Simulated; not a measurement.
# FeC2S2N2: one candidate structure, part 2 of 2

Where does FeC2S2N2 go from the start given, structure reported for this formula (C2/m, No. 12)?

DFT PBE, scalar-relativistic, plane waves, PAW. The steps go on from the part before.

**4. Relaxing cell and atoms**

input.yaml

```yaml
crystal:
  lattice:
    - [5.2854613315, -1.885246683, 0.0]
    - [5.2854613315, 1.885246683, 0.0]
    - [-1.582949795, 0.0, 6.5606387768]
  atoms:
    - { symbol: Fe, position: [0.0, 0.0, 0.0], spin: 3.44 }
    - { symbol: C, position: [0.760754024, 0.760754024, 0.1980777324] }
    - { symbol: C, position: [0.239245976, 0.239245976, 0.8019222676] }
    - { symbol: S, position: [0.6164087952, 0.6164087952, 0.2497810412] }
    - { symbol: S, position: [0.3835912048, 0.3835912048, 0.7502189588] }
    - { symbol: "N", position: [0.8622586769, 0.8622586769, 0.1537842438] }
    - { symbol: "N", position: [0.1377413231, 0.1377413231, 0.8462157562] }
basis:
  ecutwfc: 420
kpoints:
  mp_grid: { grid: [10, 10, 6] }
hamiltonian:
  xc: pbe
scf:
  occupations: { method: gaussian, width: 0.1 }
output:
  forces: true
  stress: true
  eigenvalues: true
  populations: true
magnetization:
  spin_polarized: true
relax:
  adjacent_minimum: "off"
  f_tol: 0.01
  max_steps: 80
  cell: { stress_tol: 0.05 }
```

Launch:

```
dft run input.yaml --threads 1 --pin off --max-ram 2560MiB --backend cpu --events-out ev --progress --plain --runs-dir out
```

Standard output:

```text
Warning: RAYON_NUM_THREADS=1 ignored (pool sized by the plan → 1); use --threads N
Engine: dft, x86_64-unknown-linux-gnu
Pseudopotentials: kind: paw
Pseudopotential: Fe, paw, valence charge 16, recommended cutoff 420 eV (normal), Fe.paw
Pseudopotential: C, paw, valence charge 4, recommended cutoff 420 eV (normal), C.paw
Pseudopotential: S, paw, valence charge 6, recommended cutoff 420 eV (normal), S.paw
Pseudopotential: N, paw, valence charge 5, recommended cutoff 420 eV (normal), N.paw
Functional definition: PBE
  parameter kappa = 0.804
  parameter beta = 0.06672455060314922
  exchange = pbe_x(kappa = kappa, mu = beta*pi^2/3)
  correlation = pbe_c(beta = beta)
Crystal: 7 atoms, lattice volume = 130.746 Å³
Basis set: ecut = 420 eV, 2553 PW (Γ), exchange–correlation on 80×80×96 points (8 copies of the dense FFT grid, shifted against one another)
Bands: 32, of which v1, the nominal top of the filled ones, is band 23 counted from 1 (22 counted from 0)
Symmetry: 4 space group operations
Space group: C2/m (ITA 12), of the structure as read, at distance tolerance 5.1e-5 Å
Magnetic group: BNS 12.58 (UNI 65), of the structure as read, at distance tolerance 5.1e-5 Å
k-points: 172 of 600
Non-local potential: Fe, projectors of the file, l = 0: 3, l = 1: 2, l = 2: 3, l = 3: 1
Non-local potential: C, projectors of the file, l = 0: 2, l = 1: 2, l = 2: 1
Non-local potential: S, projectors of the file, l = 0: 2, l = 1: 2, l = 2: 2
Non-local potential: N, projectors of the file, l = 0: 2, l = 1: 2, l = 2: 1
PAW form: soft (Blöchl's): semilocal exchange-correlation on the pseudo side does not see the compensation charge
PAW one-centre angular grid: Fe, 590 points (default); XC on 64 Gauss nodes
PAW one-centre angular grid: C, 110 points (default); XC on 64 Gauss nodes
PAW one-centre angular grid: S, 110 points (default); XC on 64 Gauss nodes
PAW one-centre angular grid: N, 110 points (default); XC on 64 Gauss nodes
Initial density: superposition of atomic densities (chi_scale 0.1, normalization cell, long waves kept (reshape's long-wave potential 0.20 eV rms))
Starting moments: Σ|m| = 3.44 μB on 1 of 7 sites
Initial wavefunctions: pseudopotential atomic-orbital guess
Functional: x = pbe(κ = 0.804, μ = 0.2195149727645171), c = pbe(β = 0.06672455060314922)
SCF iter   1: F=—  HF=-7555.191771 eV  |F-HF|=—  |Δ(HF+E_count)|=         —  Δρ=6.11e-2 (↑6.11e-2 ↓5.51e-2)  dr2=1.95e1  dr2_m=1.13e-1  M=3.708 μB ∫|m|=3.709 μB  β_m=0.30  ethr=3.10e-3  ⟨swp⟩=6.4  Hψ=52006  notcnv=0
Mixer restart at iter 1: flushing history
preconditioner: auto → Kerker (q_TF=auto, 2.292 Å⁻¹)  [metal: Δε(μ)=0.003 eV  Ē_g=10.916 eV  σ=0.100 eV  W_gap=0.02  n_scr=24 (ndim 8)  ℏωp=20.0 eV  f_vac=0.125  D(μ)=8.28/eV (n_scr^D=76)]
spin=Collinear: Kerker preconditioning applied to the charge; magnetization (m = ρ↑ − ρ↓) channel mixes plain (no charge-response kernel on spin).
SCF iter   2: F=—  HF=-7554.118468 eV  |F-HF|=—  |Δ(HF+E_count)|=    1.07e0  Δρ=3.11e-2 (↑3.11e-2 ↓2.65e-2)  dr2=5.12e0  dr2_m=1.05e-1  M=3.970 μB ∫|m|=3.975 μB  β_m=0.39  ethr=3.10e-3  ⟨swp⟩=3.3  Hψ=26125  notcnv=0  defer=761
SCF iter   3: F=—  HF=-7553.381543 eV  |F-HF|=—  |Δ(HF+E_count)|=   7.37e-1  Δρ=1.50e-2 (↑1.50e-2 ↓1.49e-2)  dr2=1.72e0  dr2_m=3.08e-2  M=3.992 μB ∫|m|=4.007 μB  β_m=0.55  ethr=3.10e-3  ⟨swp⟩=3.0  Hψ=22366  notcnv=0  defer=644
SCF iter   4: F=—  HF=-7552.904312 eV  |F-HF|=—  |Δ(HF+E_count)|=   4.77e-1  Δρ=6.99e-3 (↑5.37e-3 ↓6.99e-3)  dr2=3.10e-1  dr2_m=2.81e-3  M=4.000 μB ∫|m|=4.038 μB  β_m=0.65  ethr=3.10e-3  ⟨swp⟩=2.9  Hψ=21145  notcnv=0  defer=623
SCF iter   5: F=—  HF=-7552.911219 eV  |F-HF|=—  |Δ(HF+E_count)|=   6.91e-3  Δρ=4.53e-3 (↑2.87e-3 ↓4.53e-3)  dr2=1.00e-1  dr2_m=3.44e-3  M=4.000 μB ∫|m|=4.046 μB  β_m=0.77  ethr=6.73e-4  ⟨swp⟩=2.4  Hψ=18452  notcnv=0  defer=605
SCF iter   6: F=—  HF=-7552.930040 eV  |F-HF|=—  |Δ(HF+E_count)|=         —  Δρ=2.14e-3 (↑1.49e-3 ↓2.14e-3)  dr2=2.15e-2  dr2_m=1.96e-3  M=4.000 μB ∫|m|=4.050 μB  β_m=0.77  ethr=2.18e-4  ⟨swp⟩=2.4  Hψ=18329  notcnv=0  defer=605
Mixer restart at iter 6: flushing history
SCF iter   7: F=—  HF=-7552.934917 eV  |F-HF|=—  |Δ(HF+E_count)|=   4.88e-3  Δρ=1.65e-3 (↑1.65e-3 ↓1.09e-3)  dr2=1.46e-2  dr2_m=1.69e-4  M=4.000 μB ∫|m|=4.048 μB  β_m=0.86  ethr=4.67e-5  ⟨swp⟩=2.2  Hψ=17717  notcnv=0  defer=605
SCF iter   8: F=—  HF=-7552.937907 eV  |F-HF|=—  |Δ(HF+E_count)|=   2.99e-3  Δρ=1.14e-3 (↑1.14e-3 ↓1.14e-3)  dr2=9.38e-3  dr2_m=2.96e-5  M=4.000 μB ∫|m|=4.049 μB  β_m=0.75  ethr=3.18e-5  ⟨swp⟩=2.0  Hψ=22485  notcnv=0  defer=605
SCF iter   9: F=—  HF=-7552.938369 eV  |F-HF|=—  |Δ(HF+E_count)|=   4.62e-4  Δρ=4.62e-4 (↑2.99e-4 ↓4.62e-4)  dr2=3.15e-3  dr2_m=2.02e-5  M=4.000 μB ∫|m|=4.047 μB  β_m=0.86  ethr=2.04e-5  ⟨swp⟩=2.5  Hψ=19618  notcnv=0  defer=606
SCF iter  10: F=—  HF=-7552.938725 eV  |F-HF|=—  |Δ(HF+E_count)|=   3.56e-4  Δρ=5.92e-4 (↑5.92e-4 ↓5.41e-4)  dr2=1.60e-3  dr2_m=6.56e-6  M=4.000 μB ∫|m|=4.048 μB  β_m=0.73  ethr=6.86e-6  ⟨swp⟩=2.4  Hψ=17006  notcnv=0  defer=606
SCF iter  11: F=—  HF=-7552.938561 eV  |F-HF|=—  |Δ(HF+E_count)|=   1.64e-4  Δρ=2.72e-4 (↑1.20e-4 ↓2.72e-4)  dr2=2.08e-4  dr2_m=1.04e-5  M=4.000 μB ∫|m|=4.049 μB  β_m=0.86  ethr=3.47e-6  ⟨swp⟩=2.3  Hψ=17030  notcnv=0  defer=607
SCF iter  12: F=—  HF=-7552.938606 eV  |F-HF|=—  |Δ(HF+E_count)|=   4.48e-5  Δρ=6.03e-5 (↑3.51e-5 ↓6.03e-5)  dr2=1.92e-5  dr2_m=6.23e-7  M=4.000 μB ∫|m|=4.048 μB  β_m=0.93  ethr=4.51e-7  ⟨swp⟩=2.6  Hψ=18233  notcnv=0  defer=607
SCF iter  13: F=—  HF=-7552.938641 eV  |F-HF|=—  |Δ(HF+E_count)|=   3.56e-5  Δρ=2.06e-5 (↑1.88e-5 ↓2.06e-5)  dr2=3.88e-6  dr2_m=4.15e-8  M=4.000 μB ∫|m|=4.048 μB  β_m=0.97  ethr=4.17e-8  ⟨swp⟩=2.2  Hψ=15861  notcnv=0  defer=607
SCF iter  14: F=—  HF=-7552.938642 eV  |F-HF|=—  |Δ(HF+E_count)|=   1.04e-6  Δρ=9.49e-6 (↑4.27e-6 ↓9.49e-6)  dr2=3.19e-7  dr2_m=1.40e-8  M=4.000 μB ∫|m|=4.048 μB  β_m=0.98  ethr=8.43e-9  ⟨swp⟩=2.0  Hψ=16136  notcnv=0  defer=607
SCF iter  15: F=—  HF=-7552.938642 eV  |F-HF|=—  |Δ(HF+E_count)|=   1.37e-7  Δρ=3.61e-6 (↑2.39e-6 ↓3.61e-6)  dr2=5.60e-8  dr2_m=2.34e-9  M=4.000 μB ∫|m|=4.048 μB  β_m=0.99  ethr=6.93e-10  ⟨swp⟩=2.4  Hψ=15697  notcnv=0  defer=607
SCF iter  16: F=-7552.938642 eV  HF=-7552.938642 eV  |F-HF|=2.62e-8  |Δ(HF+E_count)|=   2.92e-8  Δρ=3.81e-6 (↑1.11e-6 ↓3.81e-6)  dr2=3.50e-8  dr2_m=2.55e-9  M=4.000 μB ∫|m|=4.048 μB  ethr=1.22e-10  ⟨swp⟩=9.3  Hψ=50764  notcnv=0
SCF 1 converged in 16 iterations: F = -7552.938642 eV  dr2 = 3.50e-8
relax step   1: F+E_penalty+E_count = -7552.93864244 eV  Δ(F+E_penalty+E_count) = +0.000e0 eV  max|allowed force component| = 1.898e-2 eV/Å  Δτ_max = 0.0000 Å  P = +0.003 GPa  Ω = 130.746 Å³  (16 SCF iters, dr2 threshold 1.00e-7 eV, accepted)
[... from here on, the SCF cycles and remarks between the steps are left out ...]
relax step   2: F+E_penalty+E_count = -7552.93828037 eV  Δ(F+E_penalty+E_count) = +3.621e-4 eV  max|allowed force component| = 1.361e-2 eV/Å  Δτ_max = 0.0112 Å  P = +0.027 GPa  Ω = 131.414 Å³  energy of the carried Pulay correction = -9.890e-4 eV  (9 SCF iters, dr2 threshold 3.15e-8 eV, accepted)
relax step   3: F+E_penalty+E_count = -7552.93728597 eV  Δ(F+E_penalty+E_count) = +9.944e-4 eV  max|allowed force component| = 7.265e-3 eV/Å  Δτ_max = 0.0142 Å  P = +0.037 GPa  Ω = 132.513 Å³  energy of the carried Pulay correction = -2.605e-3 eV  (12 SCF iters, dr2 threshold 4.68e-8 eV, accepted)
relax step   4: F+E_penalty+E_count = -7552.93710171 eV  Δ(F+E_penalty+E_count) = +1.843e-4 eV  max|allowed force component| = 5.668e-3 eV/Å  Δτ_max = 0.0015 Å  P = +0.007 GPa  Ω = 132.656 Å³  energy of the carried Pulay correction = -2.814e-3 eV  (10 SCF iters, dr2 threshold 9.12e-9 eV, accepted)
relax step   5: F+E_penalty+E_count = -7552.94061120 eV  Δ(F+E_penalty+E_count) = -3.509e-3 eV  max|allowed force component| = 5.772e-3 eV/Å  Δτ_max = 0.0000 Å  P = +0.043 GPa  Ω = 132.656 Å³  stress off target by 9.83e-2 GPa  SCF on the basis re-selected at this cell (its energy is not comparable with the rows above)  (11 SCF iters)
relax step   6: F+E_penalty+E_count = -7552.93928249 eV  Δ(F+E_penalty+E_count) = +1.329e-3 eV  max|allowed force component| = 1.951e-3 eV/Å  Δτ_max = 0.0138 Å  P = +0.024 GPa  Ω = 133.790 Å³  energy of the carried Pulay correction = -1.789e-3 eV  (12 SCF iters, dr2 threshold 2.41e-8 eV, accepted)
relax step   7: F+E_penalty+E_count = -7552.93848076 eV  Δ(F+E_penalty+E_count) = +8.017e-4 eV  max|allowed force component| = 2.237e-3 eV/Å  Δτ_max = 0.0061 Å  P = +0.007 GPa  Ω = 134.318 Å³  energy of the carried Pulay correction = -2.638e-3 eV  (16 SCF iters, accepted)
relax step   8: F+E_penalty+E_count = -7552.94133773 eV  Δ(F+E_penalty+E_count) = -2.857e-3 eV  max|allowed force component| = 2.166e-3 eV/Å  Δτ_max = 0.0000 Å  P = +0.021 GPa  Ω = 134.318 Å³  stress off target by 4.76e-2 GPa  SCF on the basis re-selected at this cell (its energy is not comparable with the rows above)  (11 SCF iters)
basis re-selected at this cell: Δ(F+E_penalty+E_count) = -2.857e-3 eV, ΔP = +0.014 GPa vs the last step (what re-selecting the basis moved, of the pressure what is left beyond the Pulay correction that the steps carried, after the strain that the cell walked since its last selection, with what the two solves' SCF thresholds leave and, on support functions, any second-order correction that the steps lacked; it is no measure of the basis error at this ecutwfc). This SCF's stress stands 4.76e-2 GPa from its target on what of the cell is left free (relax.cell.stress_tol is 5.00e-2 GPa) and its largest allowed force component is 2.17e-3 eV/Å (relax.f_tol is 1.00e-2 eV/Å): within both
SCF converged after 11 iterations
Magnetization: 4.0000 μB (25.0000 up, 21.0000 down)
Absolute magnetization: 4.0495 μB (∫|ρ↑−ρ↓|, with the PAW one-centre terms)
Spin contamination: 0.0371 ħ² per cell (⟨S²⟩ above its minimum at these occupations)
Per-site moments (μB) at R_I (Å): [(3.131850337982381, 0.8156767002032516), (0.003106922591898566, 0.48653004091530755), (0.0031069225918985686, 0.48653004091530766), (0.05367307865581958, 0.6775630259241071), (0.053673078655819474, 0.6775630259241066), (0.03200676037320169, 0.48653004091530755), (0.03200676037320175, 0.48653004091530766)]
Free energy (F): -7552.941338 eV
Harris-Foulkes:  -7552.941338 eV  (|F-HF|=1.75e-10)
Internal energy: -7552.928234 eV  (E = F + TS)
E sigma→0 (E₀):  -7552.934786 eV
Entropy (-TS):   -0.013103 eV (-1.872 meV/atom)
Fermi energy:    3.455673 eV
--- Per-component energies (eV) ---
  E_band       = -605.810152
  E_kinetic    = 985.346296
  E_local      = -6060.395025  (includes V_loc(G=0)·N_el)
  E_nonlocal   = 435.759347
  E_hartree    = 2491.653082
  E_xc         = -517.723846
  E_vxc        = -583.643463  (∫ρ·V_xc dr)
  E_paw        = -3024.392894  (= ΣΔE_a)
  E_vpaw       = -366.184276  (= ΣTr[D̂ρ^β])
  E_aug_tail   = 0.001094  (compensation charges beyond the density's cutoff)
  E_ewald      = -1863.176287
  E_smearing   = -0.013103  (= −TS)
  E_closure    = -0.000000  (closes the sum)
  Σ components = -7552.941338   (vs F -7552.941338, Δ=0.00e0)
--- Forces (eV/Å), atoms counted from 1 ---
  atom   1  Fe    -0.00000000     0.00000000     0.00000000
  atom   2  C      0.00173311    -0.00000000     0.00134007
  atom   3  C     -0.00173311     0.00000000    -0.00134007
  atom   4  S     -0.00121777    -0.00000000     0.00090877
  atom   5  S      0.00121777     0.00000000    -0.00090877
  atom   6  N     -0.00011089     0.00000000    -0.00216564
  atom   7  N      0.00011089    -0.00000000     0.00216564
  max |Σ_I F_I| component: 4.34e-19 eV/Å
--- Stress (GPa, compression-positive) ---
        0.002964      -0.000000       0.004277
       -0.000000       0.012781       0.000000
        0.004279      -0.000000       0.047232
  P = ⅓ Tr σ = 0.0210 GPa (0.210 kbar)
--- Band table (eV; the first three rows and the last of 344) ---
  k-point 0 ↑: bands = ["-86.0380", "-52.3270", "-52.0270", "-51.8868", "-15.4190", "-15.0425", "-11.5185", "-11.5080", "-5.6033", "-4.8068", "-3.3947", "-2.6488", "-2.1163", "-1.9502", "-1.1303", "-1.0297", "-0.4576", "-0.2875", "0.2712", "0.7734", "0.8427", "1.0215", "1.0916", "2.8016", "3.0083", "6.3853", "6.6558", "7.0466", "7.8224", "7.9950", "8.3171", "8.9744"]
[... 3 lines left out ...]
--- Relaxed structure (6 steps of the walk, 6 accepted, 2 SCFs on fresh bases) ---
  F+E_penalty+E_count = -7552.94133773 eV   max|allowed force component| = 2.166e-3 eV/Å   (the final SCF, on the basis selected at the relaxed cell)
  cell:  # Å, volume = 134.3177 Å³
    - [5.286618171449066, -1.8793581355322762, -0.0015364517144756003]
    - [5.286618171449066, 1.8793581355322762, -0.0015364517144756003]
    - [-1.585203396627147, 0.0, 6.759979612685693]
  atoms:
    - { symbol: Fe, position: [-9.634617932494528e-21, -9.634617932494528e-21, -4.721675126772737e-20] }
    - { symbol: C, position: [0.7599648911131721, 0.7599648911131721, 0.1921828618570395] }
    - { symbol: C, position: [0.24003510888682805, 0.24003510888682805, 0.8078171381429607] }
    - { symbol: S, position: [0.615616869853432, 0.615616869853432, 0.2427945964269159] }
    - { symbol: S, position: [0.384383130146568, 0.384383130146568, 0.7572054035730844] }
    - { symbol: N, position: [0.8617658600421118, 0.8617658600421118, 0.14964464782431613] }
    - { symbol: N, position: [0.13823413995788844, 0.13823413995788844, 0.8503553521756841] }
--- Löwdin populations: 7 sites ---
  site symbol       q [e]    m [muB]
     0     Fe     14.9685     3.4394
     1      C      3.9349     0.0014
     2      C      3.9349     0.0014
     3      S      6.0316     0.1790
     4      S      6.0316     0.1790
     5      N      5.3326     0.0979
     6      N      5.3326     0.0979
  spilling = 0.009421 (of n_electrons = 46.000000)
```

Run time: 15 min. Hardware: 1 thread of Intel Xeon Platinum 8259CL at 2.50GHz (Skylake/Cascade Lake), shared host; peak memory 1.2 GiB.

Step by step:

```
step  energy from step 1 (eV/cell)  largest force component (eV/Å)  pressure (GPa)  volume (Å³)
   1                        0.0000                          0.0190            0.00       130.75
   2                        0.0004                          0.0136            0.03       131.41
   3                        0.0014                          0.0073            0.04       132.51
   4                        0.0015                          0.0057            0.01       132.66
   5                       -0.0020                          0.0058            0.04       132.66
   6                       -0.0006                          0.0020            0.02       133.79
   7                        0.0002                          0.0022            0.01       134.32
   8                       -0.0027                          0.0022            0.02       134.32
```

Step 1 is the start. Steps 5, 8 each repeat the geometry before them on a plane-wave basis chosen anew, so the energy can jump there without any move.

Lengths and angles in the start's conventional setting:

|  | before | after | change |
| --- | --- | --- | --- |
| a (Å) | 10.571 | 10.573 | 0.0 % |
| b (Å) | 3.770 | 3.759 | -0.3 % |
| c (Å) | 6.749 | 6.943 | +2.9 % |
| β (°) | 103.57 | 103.21 | -0.3 % |
| volume (Å³/atom) | 18.68 | 19.19 | +2.7 % |
| shortest distance (Å) | 1.179 | 1.179 | 0.0 % |
| space group (0.01 Å) | C2/m | C2/m | same |

Forces and stress were held to the start's 4 operations: a distortion of lower symmetry was not tested.

By site:

| atom | moment in the atom's sphere (μB) | Löwdin electrons |
| --- | --- | --- |
| Fe1 | 3.13 | 14.97 |
| C2 | 0.00 | 3.93 |
| C3 | 0.00 | 3.93 |
| S4 | 0.05 | 6.03 |
| S5 | 0.05 | 6.03 |
| N6 | 0.03 | 5.33 |
| N7 | 0.03 | 5.33 |

The Löwdin counts miss 0.43 of the 46 electrons, which the atomic orbitals do not span, so they are no charges.

**5. Results**

The summary covers parts 1 to 2. Changes of volume or cell count from the first structure of part 1.

Formation energies count from the elements, computed with the same settings in runs not shown here.

| quantity | value |
| --- | --- |
| cell (conventional) | a = 10.573 Å, b = 3.759 Å, c = 6.943 Å, α = 90.00°, β = 103.21°, γ = 90.00° |
| space group | C2/m (No. 12) |
| volume | 19.19 Å³/atom |
| gap on the mesh | none (metal) |
| formation energy from the elements | +0.226 eV/atom |
| largest moment | 3.13 μB |

What this shows: The space group stayed C2/m, and from the first guess the volume went from 16.92 to 19.19 Å³/atom. The formation energy of +0.23 eV/atom is positive, so the elements lie lower than this structure; another structure of the compound can lie lower. With one magnetic atom in the cell only ferromagnetic order fits, and no U was applied, so an antiferromagnetic state was not tested. Without a U such compounds often come out metallic though many are antiferromagnetic insulators. Layers here are held mostly by dispersion, which this level lacks, so their spacing and the stiffness across them are unreliable there.
